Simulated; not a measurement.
TaTiCN:

```
Ta Ti N C
1.0
     1.54659    0.89292    5.08477
    -1.54659    0.89292    5.08477
     0.00000   -1.78584    5.08477
Ta Ti N C
1 1 1 1
Direct
  0.74694 0.74694 0.74694
  0.25439 0.25439 0.25439
  0.50071 0.50071 0.50071
  0.99796 0.99796 0.99796
```

The cell comes from a database or a generator and needn't be the stable form of this composition.

* Program: an electronic-structure code
* Task: relaxation of cell and atoms
* Functional: PBEsol
* Potentials or basis: built-in PAW
* Cutoff: 420 eV (not typed: the program's choice for these potentials)
* k mesh: 10 × 10 × 10
* Occupations: fermi-dirac, width 0.05 eV
* Spin: no spin polarisation
* Hubbard terms: Ta d U = 1 eV, Ti d U = 1 eV

At the start: volume 10.53 Å³/atom.

**Question.** Where does the relaxation end?

**Answer.** It ends after 9 steps and the volume is 10.24 Å³/atom (-2.8 %); space group R3m (No. 160, to 0.05 Å).

Step by step:
| step | energy change (eV) | largest force (eV/Å) | volume (Å³) |
| --- | --- | --- | --- |
| 1 | 0.0000 | 0.1067 | 42.13 |
| 2 | -0.0305 | 0.1939 | 40.78 |
| 3 | -0.0323 | 0.0512 | 41.00 |
| 4 | -0.0324 | 0.0133 | 41.00 |
| 5 | -0.0325 | 0.0232 | 40.95 |
| 6 | -0.0325 | 0.0073 | 40.98 |
| 7 | -0.0300 | 0.0074 | 40.98 |
| 8 | -0.0301 | 0.0001 | 40.97 |
| 9 | -0.0300 | 0.0001 | 40.97 |

Final structure:
```yaml
crystal:
  lattice:
    - [1.53285, 0.88499, 5.03325]
    - [-1.53285, 0.88499, 5.03325]
    - [0.00000, -1.76998, 5.03325]
  atoms:
    - { symbol: Ta, position: [0.74740, 0.74740, 0.74740] }
    - { symbol: Ti, position: [0.25371, 0.25371, 0.25371] }
    - { symbol: N, position: [0.50118, 0.50118, 0.50118] }
    - { symbol: C, position: [0.99771, 0.99771, 0.99771] }
```

Caveat: the plane-wave basis is chosen anew once the cell has moved, so the energies of steps on either side of that aren't comparable; the pressure holds a Pulay correction of +0.4 GPa for the finite cutoff; U without spin polarisation on a metal has little footing; the PAW data sets come from PBE, with cores solved anew for the run's functional, which leaves a small shift of forces and pressure.

Cost: the PBEsol+U cell relaxation behind this (4 atoms in its input) needed 54 s of wall time on 2 threads of Arm Neoverse V2, with a peak memory of 0.55 GiB. The command was `dft run input.yaml --threads 2 --pin off --max-ram 5632MiB --backend cpu --events-out ev --progress --plain --runs-dir out`. The host was shared, and the program was a development build.
